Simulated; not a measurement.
# Monolayer CdI2: simulated STM

The task: relax monolayer CdI2 and compute the vacuum tail of its states by energy, as an STM tip samples it.

Computed with an electronic-structure code (DFT PBE+D3(BJ), scalar-relativistic, plane waves, PAW, unless a step's input says otherwise).

**1. Starting point**

It takes space group P-3m1 (No. 164, trigonal). The conventional cell has a = 4.289 Å, b = 4.289 Å, c = 21.437 Å, α = 90.00°, β = 90.00°, γ = 120.00°. Around I (site symmetry 3m) lie 3 Cd at 3.01 Å. Around Cd (site symmetry -3m) lie 6 I at 3.01 Å.

Structure file:

```cif
data_structure
_symmetry_space_group_name_H-M 'P-3m1'
_symmetry_Int_Tables_number 164
_cell_length_a 4.2887
_cell_length_b 4.2887
_cell_length_c 21.4365
_cell_angle_alpha 90.000
_cell_angle_beta 90.000
_cell_angle_gamma 120.000
_cell_volume 341.46
loop_
_atom_site_label
_atom_site_type_symbol
_atom_site_symmetry_multiplicity
_atom_site_Wyckoff_symbol
_atom_site_fract_x
_atom_site_fract_y
_atom_site_fract_z
_atom_site_occupancy
I1 I 2 d 0.33333 0.66667 0.41984 1
Cd1 Cd 1 b 0.00000 0.00000 0.50000 1
```

Free-standing sheet.

**2. Relaxing the sheet and its cell in the plane**

input.yaml reads:

```yaml
crystal:
  lattice:
    - [4.28870318, 0.0, 0.0]
    - [-2.14435159, 3.7141259, 0.0]
    - [0.0, 0.0, 21.4365182277]
  atoms:
    - { symbol: I, position: [0.66666667, 0.33333334, 0.4198443005] }
    - { symbol: Cd, position: [0.33333333, 0.66666666, 0.49992386] }
    - { symbol: I, position: [0.0, 0.0, 0.5801556995] }
basis:
  ecutwfc: 420.0
  fft_grid_basis: typed
kpoints:
  mp_grid: { grid: [9, 9, 1] }
hamiltonian:
  xc: pbe
  dispersion: d3bj
  pseudopotentials: { kind: paw }
scf:
  occupations: { method: gaussian, width: 0.05 }
output:
  forces: true
  eigenvalues: true
  stress: true
efield:
  axis: 3
  dipole_correction: true
  ramp_width: 0.04
relax:
  adjacent_minimum: "off"
  f_tol: 0.02
  max_steps: 60
  cell: { fix: [c, alpha, beta], stress_tol: 0.05 }
```

On the command line:

```
> dft run input.yaml --threads 1 --pin off --max-ram 2211MiB --backend cpu --events-out ev --progress --plain --runs-dir out
```

Log (excerpt; [...] marks lines left out):

```text
Warning: RAYON_NUM_THREADS=1 ignored (pool sized by the plan → 1); use --threads N
[...]
Pseudopotentials: kind: paw
Pseudopotential: I, paw, valence charge 17, recommended cutoff 420 eV (normal), I.paw
Pseudopotential: Cd, paw, valence charge 20, recommended cutoff 420 eV (normal), Cd.paw
Functional definition: PBE
[...]
Crystal: 3 atoms, lattice volume = 341.458 Å³
Basis set: ecut = 420 eV, 6665 PW (Γ), exchange–correlation on 60×60×288 points (8 copies of the dense FFT grid, shifted against one another)
Bands: 33, of which v1, the nominal top of the filled ones, is band 27 counted from 1 (26 counted from 0)
Symmetry: 6 space group operations
Space group: P3m1 (ITA 156), of the structure as read, at distance tolerance 7.0e-5 Å
k-points: 12 of 81 (time reversal used)
[...]
SCF iter   1: F=—  HF=-23282.768072 eV  |F-HF|=—  |Δ(HF+E_count)|=         —  Δρ=5.24e-4  dr2=1.49e-3  ethr=1.77e-3  p=-0.001 e·Å  D=-3.07e-4 V/Å  ΔV_dip=0.01 eV  dr2_dipole=3.65e-9  V_vac-E_F(+/−)=5.16/5.15 eV  ⟨swp⟩=13.4  Hψ=2257  notcnv=0  defer=2
[...]
relax step   1: F+E_penalty+E_count = -23282.76854973 eV  Δ(F+E_penalty+E_count) = +0.000e0 eV  max|allowed force component| = 9.538e-3 eV/Å  Δτ_max = 0.0000 Å  P = -0.117 GPa  Ω = 341.458 Å³  fix = [c, alpha, beta]  reactions: c -0.005 GPa  (9 SCF iters, dr2 threshold 1.00e-7 eV, accepted)
[...]
SCF converged after 6 iterations
Free energy (F): -23282.772447 eV
[...]
E sigma→0 (E₀):  -23282.772447 eV
Fermi energy:    -1.051600 eV
Dipole field:    D = -0.000008 V/Å  (p = -0.000016 e·Å, saw-weighted, corrected)
Work function:   Φ+ = 5.0359 eV   Φ− = 5.0357 eV
Levels:          The Fermi level and band energies are counted from a zero that moves with the ramp; work functions are not
[...]
--- Forces (eV/Å), atoms counted from 1 ---
  atom   1  I      0.00000000    -0.00000000     0.00162703
  atom   2  Cd     0.00000000     0.00000000     0.00018233
  atom   3  I      0.00000000     0.00000000    -0.00180927
[...]
--- Stress (GPa, compression-positive) ---
       -0.016943      -0.000000       0.000000
       -0.000000      -0.016943       0.000000
        0.000000       0.000000      -0.004982
  P = ⅓ Tr σ = -0.0130 GPa (-0.130 kbar)
--- Band table (eV; the first three rows and the last of 12) ---
[...]
--- Relaxed structure (4 steps of the walk, 3 accepted, 1 SCFs on fresh bases) ---
  F+E_penalty+E_count = -23282.77244703 eV   max|allowed force component| = 1.809e-3 eV/Å   (the final SCF, on the basis selected at the relaxed cell)
  cell:  # Å, volume = 334.8521 Å³
    - [4.247017951301113, 0.0, 1.5282729125917327e-84]
    - [-2.1235089756505565, 3.6780254361553055, -8.968486227661767e-85]
    - [7.63887095624519e-84, -7.65964011711043e-85, 21.4365182277]
  atoms:
    - { symbol: I, position: [0.6666666666666666, 0.33333333333333326, 0.41898414142495805] }
    - { symbol: Cd, position: [0.3333333333333333, 0.6666666666666665, 0.4999736712524509] }
    - { symbol: I, position: [2.997910740998775e-19, 2.4954829488701104e-34, 0.5809660473225909] }
```

It took 2.2 min on 1 thread of Arm Neoverse N1, shared host; peak memory 0.51 GiB.

The steps of the relaxation:

| step | energy from step 1 (eV/cell) | largest force component (eV/Å) |
| --- | --- | --- |
| 1 | 0.0000 | 0.0095 |
| 2 | -0.0033 | 0.0204 |
| 3 | 0.0004 | 0.1604 |
| 4 | -0.0043 | 0.0018 |
| 5 | -0.0039 | 0.0018 |

Step 1 is the start. Step 5 repeats the geometry before it on a plane-wave basis chosen anew for that cell, so its energy need not be comparable with the rows above. Step 3 was tried and not accepted.

|  | before | after | change |
| --- | --- | --- | --- |
| a (Å) | 4.289 | 4.247 | -1.0 % |
| b (Å) | 4.289 | 4.247 | -1.0 % |
| γ (°) | 120.00 | 120.00 | -0.0 % |
| thickness between outer atoms (Å) | 3.437 | 3.472 | +1.0 % |

The cell repeats along c, and a dipole correction in the vacuum removes the field between the copies.

Read from this run: gap on the mesh 2.50 eV.

**3. The cell for the images**

Clean surface before relaxation. Layers, bottom to top:

```
plane  atoms per cell  height over the lowest (Å)
    1               I                        0.00
    2              Cd                        1.74
    3               I                        3.47
```

**4. Relaxing the atoms**

input.yaml reads:

```yaml
crystal:
  lattice:
    - [4.2470179513, 0.0, 0.0]
    - [-2.1235089757, 3.6780254362, 0.0]
    - [0.0, 0.0, 21.4723280783]
  atoms:
    - { symbol: I, position: [0.6666666667, 0.3333333333, 0.4191441174] }
    - { symbol: Cd, position: [0.3333333333, 0.6666666667, 0.4999985793] }
    - { symbol: I, position: [0.0, 0.0, 0.5808558826] }
basis:
  ecutwfc: 420.0
  fft_grid_basis: typed
kpoints:
  mp_grid: { grid: [9, 9, 1] }
hamiltonian:
  xc: pbe
  dispersion: d3bj
  pseudopotentials: { kind: paw }
scf:
  occupations: { method: gaussian, width: 0.05 }
output:
  forces: true
  eigenvalues: true
efield:
  axis: 3
  dipole_correction: true
  ramp_width: 0.04
relax:
  adjacent_minimum: "off"
  f_tol: 0.04
  max_steps: 40
```

On the command line:

```
> dft run input.yaml --threads 1 --pin off --max-ram 2211MiB --backend cpu --events-out ev --progress --plain --runs-dir out
```

Log:

```text
Warning: RAYON_NUM_THREADS=1 ignored (pool sized by the plan → 1); use --threads N
Engine: dft, aarch64-unknown-linux-gnu
Pseudopotentials: kind: paw
Pseudopotential: I, paw, valence charge 17, recommended cutoff 420 eV (normal), I.paw
Pseudopotential: Cd, paw, valence charge 20, recommended cutoff 420 eV (normal), Cd.paw
Functional definition: PBE
  parameter kappa = 0.804
  parameter beta = 0.06672455060314922
  exchange = pbe_x(kappa = kappa, mu = beta*pi^2/3)
  correlation = pbe_c(beta = beta)
Crystal: 3 atoms, lattice volume = 335.412 Å³
Basis set: ecut = 420 eV, 6557 PW (Γ), exchange–correlation on 60×60×288 points (8 copies of the dense FFT grid, shifted against one another)
Bands: 33, of which v1, the nominal top of the filled ones, is band 27 counted from 1 (26 counted from 0)
Symmetry: 6 space group operations
k-points: 12 of 81 (time reversal used)
Non-local potential: I, projectors of the file, l = 0: 2, l = 1: 2, l = 2: 2, l = 3: 2
Non-local potential: Cd, projectors of the file, l = 0: 3, l = 1: 2, l = 2: 2, l = 3: 1
PAW form: soft (Blöchl's): semilocal exchange-correlation on the pseudo side does not see the compensation charge
PAW one-centre angular grid: I, 590 points (default); XC on 64 Gauss nodes
PAW one-centre angular grid: Cd, 590 points (default); XC on 64 Gauss nodes
Initial density: superposition of atomic densities (neutral atoms: chi_scale 0, normalization atom), corrected by the library's trained network
Initial wavefunctions: pseudopotential atomic-orbital guess
Functional: x = pbe(κ = 0.804, μ = 0.2195149727645171), c = pbe(β = 0.06672455060314922)
SCF iter   1: F=—  HF=-23282.771869 eV  |F-HF|=—  |Δ(HF+E_count)|=         —  Δρ=5.27e-4  dr2=1.39e-3  ethr=1.77e-3  p=-0.000 e·Å  D=-5.59e-6 V/Å  ΔV_dip=0.00 eV  dr2_dipole=1.49e-8  V_vac-E_F(+/−)=5.09/5.09 eV  ⟨swp⟩=13.1  Hψ=2364  notcnv=0  defer=5
efield: sawtooth ramp at fractional position 0.9800 (placed from the atoms, in the widest stretch of the axis that holds none; the zero of the levels goes with the place), width 0.0400; the density the first Hamiltonian is built on has a dipole p = -0.000 e·Å; the dipole correction subtracts the counter field D = -5.59e-6 V/Å, which shifts the + side's vacuum level by +0.00 eV against the − side's; the planar-averaged density in the ramp window peaks in size at 5.2e-6 e/Å³
preconditioner: auto → Resta (q_TF=auto, 2.012 Å⁻¹)  ε∞=1.8  [insulator: Δε(μ)=2.491 eV  Ē_g=11.250 eV  σ=0.050 eV  W_gap=1.00  n_scr=54 (ndim 8)  ℏωp=10.3 eV  f_vac=0.676  D(μ)=0.00/eV (n_scr^D=0)  ε∞_Penn≈1.8  vacuum switching on, ρ_ref=9.2e-3 e/Å³]
SCF iter   2: F=—  HF=-23282.772020 eV  |F-HF|=—  |Δ(HF+E_count)|=   1.52e-4  Δρ=2.90e-4  dr2=2.55e-4  ethr=2.57e-6  p=-0.000 e·Å  D=-4.00e-5 V/Å  ΔV_dip=0.00 eV  dr2_dipole=5.49e-8  V_vac-E_F(+/−)=5.06/5.06 eV  ⟨swp⟩=3.7  Hψ=1019  notcnv=0  defer=16
SCF iter   3: F=—  HF=-23282.772410 eV  |F-HF|=—  |Δ(HF+E_count)|=   3.89e-4  Δρ=8.20e-5  dr2=1.76e-5  ethr=4.71e-7  p=0.000 e·Å  D=8.52e-5 V/Å  ΔV_dip=-0.00 eV  dr2_dipole=3.14e-7  V_vac-E_F(+/−)=5.04/5.04 eV  ⟨swp⟩=2.6  Hψ=582  notcnv=0  defer=16
iter 4 did not close the SCF: its close was put off for the readings that it lacked (scf_convergence_deferred on its scf_iter line)
SCF iter   4: F=-23282.772446 eV  HF=-23282.772442 eV  |F-HF|=3.10e-6  |Δ(HF+E_count)|=   3.27e-5  Δρ=2.94e-5  dr2=4.16e-6  ethr=3.26e-8  p=-0.000 e·Å  D=-1.37e-4 V/Å  ΔV_dip=0.00 eV  dr2_dipole=6.42e-7  V_vac-E_F(+/−)=5.04/5.04 eV  ⟨swp⟩=2.8  Hψ=730  notcnv=0  defer=16
iter 5 did not close the SCF: its close was put off for the readings that it lacked (scf_convergence_deferred on its scf_iter line)
SCF iter   5: F=-23282.772444 eV  HF=-23282.772449 eV  |F-HF|=5.01e-6  |Δ(HF+E_count)|=   6.14e-6  Δρ=1.37e-5  dr2=4.45e-6  ethr=7.71e-9  p=0.000 e·Å  D=1.84e-4 V/Å  ΔV_dip=-0.00 eV  dr2_dipole=1.36e-6  V_vac-E_F(+/−)=5.03/5.04 eV  ⟨swp⟩=2.0  Hψ=553  notcnv=0  defer=16
SCF iter   6: F=-23282.772448 eV  HF=-23282.772448 eV  |F-HF|=3.81e-7  |Δ(HF+E_count)|=   8.23e-7  Δρ=4.33e-6  dr2=6.43e-8  ethr=7.71e-9  p=-0.000 e·Å  D=-1.48e-5 V/Å  ΔV_dip=0.00 eV  dr2_dipole=2.52e-9  V_vac-E_F(+/−)=5.04/5.04 eV  ⟨swp⟩=11.5  Hψ=1645  notcnv=0
SCF 1 converged in 6 iterations: F = -23282.772448 eV  dr2 = 6.43e-8
relax step   1: F+E_penalty+E_count = -23282.77244815 eV  Δ(F+E_penalty+E_count) = +0.000e0 eV  max|allowed force component| = 1.862e-3 eV/Å  Δτ_max = 0.0000 Å  (6 SCF iters, dr2 threshold 4.00e-5 eV, accepted)
Initial density: handed on by an earlier stage of this run
Initial wavefunctions: those handed on with the density
iter 1 solved again at ethr=1.20e-10 eV; its pass at ethr=3.10e-3 eV (dr2=6.49e-8 eV) is discarded
SCF iter   1: F=—  HF=-23282.772447 eV  |F-HF|=—  |Δ(HF+E_count)|=         —  Δρ=4.35e-6  dr2=6.51e-8  ethr=1.20e-10  p=-0.000 e·Å  D=-1.48e-5 V/Å  ΔV_dip=0.00 eV  dr2_dipole=2.63e-9  V_vac-E_F(+/−)=5.04/5.04 eV  ⟨swp⟩=1.0  Hψ=1080  notcnv=0
efield: sawtooth ramp at fractional position 0.9800 (handed on by an earlier solve), width 0.0400; the density the first Hamiltonian is built on has a dipole p = -0.000 e·Å; the dipole correction subtracts the counter field D = -1.48e-5 V/Å, which shifts the + side's vacuum level by +0.00 eV against the − side's; the planar-averaged density in the ramp window peaks in size at 2.5e-6 e/Å³
preconditioner: auto → Resta (q_TF=auto, 2.012 Å⁻¹)  ε∞=1.8  [insulator: Δε(μ)=2.503 eV  Ē_g=11.230 eV  σ=0.050 eV  W_gap=1.00  n_scr=54 (ndim 8)  ℏωp=10.3 eV  f_vac=0.676  D(μ)=0.00/eV (n_scr^D=0)  ε∞_Penn≈1.8  vacuum switching on, ρ_ref=9.1e-3 e/Å³]
SCF iter   2: F=-23282.772448 eV  HF=-23282.772448 eV  |F-HF|=1.48e-7  |Δ(HF+E_count)|=   7.63e-7  Δρ=2.33e-6  dr2=2.26e-8  ethr=1.20e-10  p=0.000 e·Å  D=2.32e-7 V/Å  ΔV_dip=-0.00 eV  dr2_dipole=1.61e-9  V_vac-E_F(+/−)=5.04/5.04 eV  ⟨swp⟩=8.7  Hψ=1553  notcnv=0
SCF 2 converged in 2 iterations: F = -23282.772448 eV  dr2 = 2.26e-8
relax step   2: F+E_penalty+E_count = -23282.77244816 eV  Δ(F+E_penalty+E_count) = -1.524e-8 eV  max|allowed force component| = 1.772e-3 eV/Å  Δτ_max = 0.0000 Å  (2 SCF iters, accepted)
SCF converged after 2 iterations
Free energy (F): -23282.772448 eV
Harris-Foulkes:  -23282.772448 eV  (|F-HF|=1.48e-7)
Internal energy: -23282.772448 eV  (E = F + TS)
E sigma→0 (E₀):  -23282.772448 eV
Fermi energy:    -1.058227 eV
Dipole field:    D = -0.000041 V/Å  (p = -0.000077 e·Å, saw-weighted, corrected)
Work function:   Φ+ = 5.0363 eV   Φ− = 5.0354 eV
Levels:          The Fermi level and band energies are counted from a zero that moves with the ramp; work functions are not
--- Per-component energies (eV) ---
  E_band       = -1714.766361
  E_kinetic    = 881.592078
  E_local      = -42640.140271  (includes V_loc(G=0)·N_el)
  E_nonlocal   = -147.261458
  E_hartree    = 21021.474982
  E_xc         = -431.794468
  E_vxc        = -477.339697  (∫ρ·V_xc dr)
  E_paw        = -13716.612720  (= ΣΔE_a)
  E_vpaw       = -1374.567420  (= ΣTr[D̂ρ^β])
  E_aug_tail   = 0.000025  (compensation charges beyond the density's cutoff)
  E_efield     = 0.000000  (sawtooth field / dipole correction)
  E_vefield    = -0.000000  (∫n·V_field dr)
  E_ewald      = 11750.715747
  E_disp       = -0.746364  (pairwise vdW)
  E_smearing   = -0.000000  (= −TS)
  E_closure    = 0.000000  (closes the sum)
  Σ components = -23282.772448   (vs F -23282.772448, Δ=0.00e0)
--- Forces (eV/Å), atoms counted from 1 ---
  atom   1  I      0.00000000     0.00000000     0.00165822
  atom   2  Cd     0.00000000     0.00000000     0.00011110
  atom   3  I      0.00000000    -0.00000000    -0.00177322
  max |Σ_I F_I| component: 3.90e-6 eV/Å
--- Band table (eV; the first three rows and the last of 12) ---
  k-point 0: bands = ["-103.7342", "-64.8089", "-64.8089", "-64.8011", "-46.0388", "-46.0388", "-46.0387", "-46.0387", "-46.0273", "-46.0273", "-46.0270", "-46.0270", "-46.0227", "-46.0225", "-14.2279", "-13.7502", "-9.8352", "-9.8352", "-9.7203", "-9.6475", "-9.6475", "-5.6111", "-3.1976", "-2.5860", "-2.5860", "-2.3096", "-2.3096", "0.5715", "2.2426", "3.5992", "3.6333", "4.0382", "4.0382"]
  k-point 1: bands = ["-103.7342", "-64.8089", "-64.8089", "-64.8011", "-46.0388", "-46.0387", "-46.0387", "-46.0387", "-46.0273", "-46.0273", "-46.0271", "-46.0270", "-46.0226", "-46.0225", "-14.1709", "-13.7340", "-9.8261", "-9.8108", "-9.7087", "-9.6505", "-9.6461", "-5.5952", "-3.1756", "-3.0537", "-2.7515", "-2.6641", "-2.3101", "0.8880", "2.6991", "3.3941", "3.6862", "4.0580", "4.2312"]
  k-point 2: bands = ["-103.7342", "-64.8090", "-64.8089", "-64.8011", "-46.0387", "-46.0387", "-46.0385", "-46.0385", "-46.0273", "-46.0273", "-46.0271", "-46.0270", "-46.0225", "-46.0224", "-14.0187", "-13.6933", "-9.8085", "-9.7537", "-9.6745", "-9.6516", "-9.6360", "-5.6083", "-3.9714", "-3.3658", "-3.0823", "-2.9840", "-2.3703", "1.0202", "2.8419", "3.8222", "3.9539", "4.5292", "4.5752"]
  k-point 11: bands = ["-103.7342", "-64.8090", "-64.8090", "-64.8011", "-46.0384", "-46.0384", "-46.0384", "-46.0384", "-46.0275", "-46.0273", "-46.0273", "-46.0271", "-46.0223", "-46.0223", "-13.5999", "-13.5998", "-9.6801", "-9.6801", "-9.6202", "-9.6074", "-9.6074", "-5.9187", "-4.6004", "-4.6003", "-4.3260", "-2.9316", "-2.9316", "0.7636", "3.7750", "3.7750", "5.2700", "5.6265", "5.9475"]
--- Relaxed structure (2 steps of the walk, 2 accepted, 0 SCFs on fresh bases) ---
  F+E_penalty+E_count = -23282.77244816 eV   max|allowed force component| = 1.772e-3 eV/Å
  atoms:
    - { symbol: I, position: [0.6666666666666666, 0.3333333333333333, 0.4191441174] }
    - { symbol: Cd, position: [0.33333333333333337, 0.6666666666666666, 0.4999985793] }
    - { symbol: I, position: [0.0, 0.0, 0.5808558826] }
```

Wall time 38 s (1 thread of Arm Neoverse N1, shared host); peak memory 0.49 GiB.

The steps of the relaxation:

| step | energy from step 1 (eV/cell) | largest force component (eV/Å) |
| --- | --- | --- |
| 1 | 0.0000 | 0.0019 |
| 2 | 0.0000 | 0.0018 |

Step 1 is the start.

Read from this run: gap on the mesh 2.50 eV.

[end of part 1 of 2]
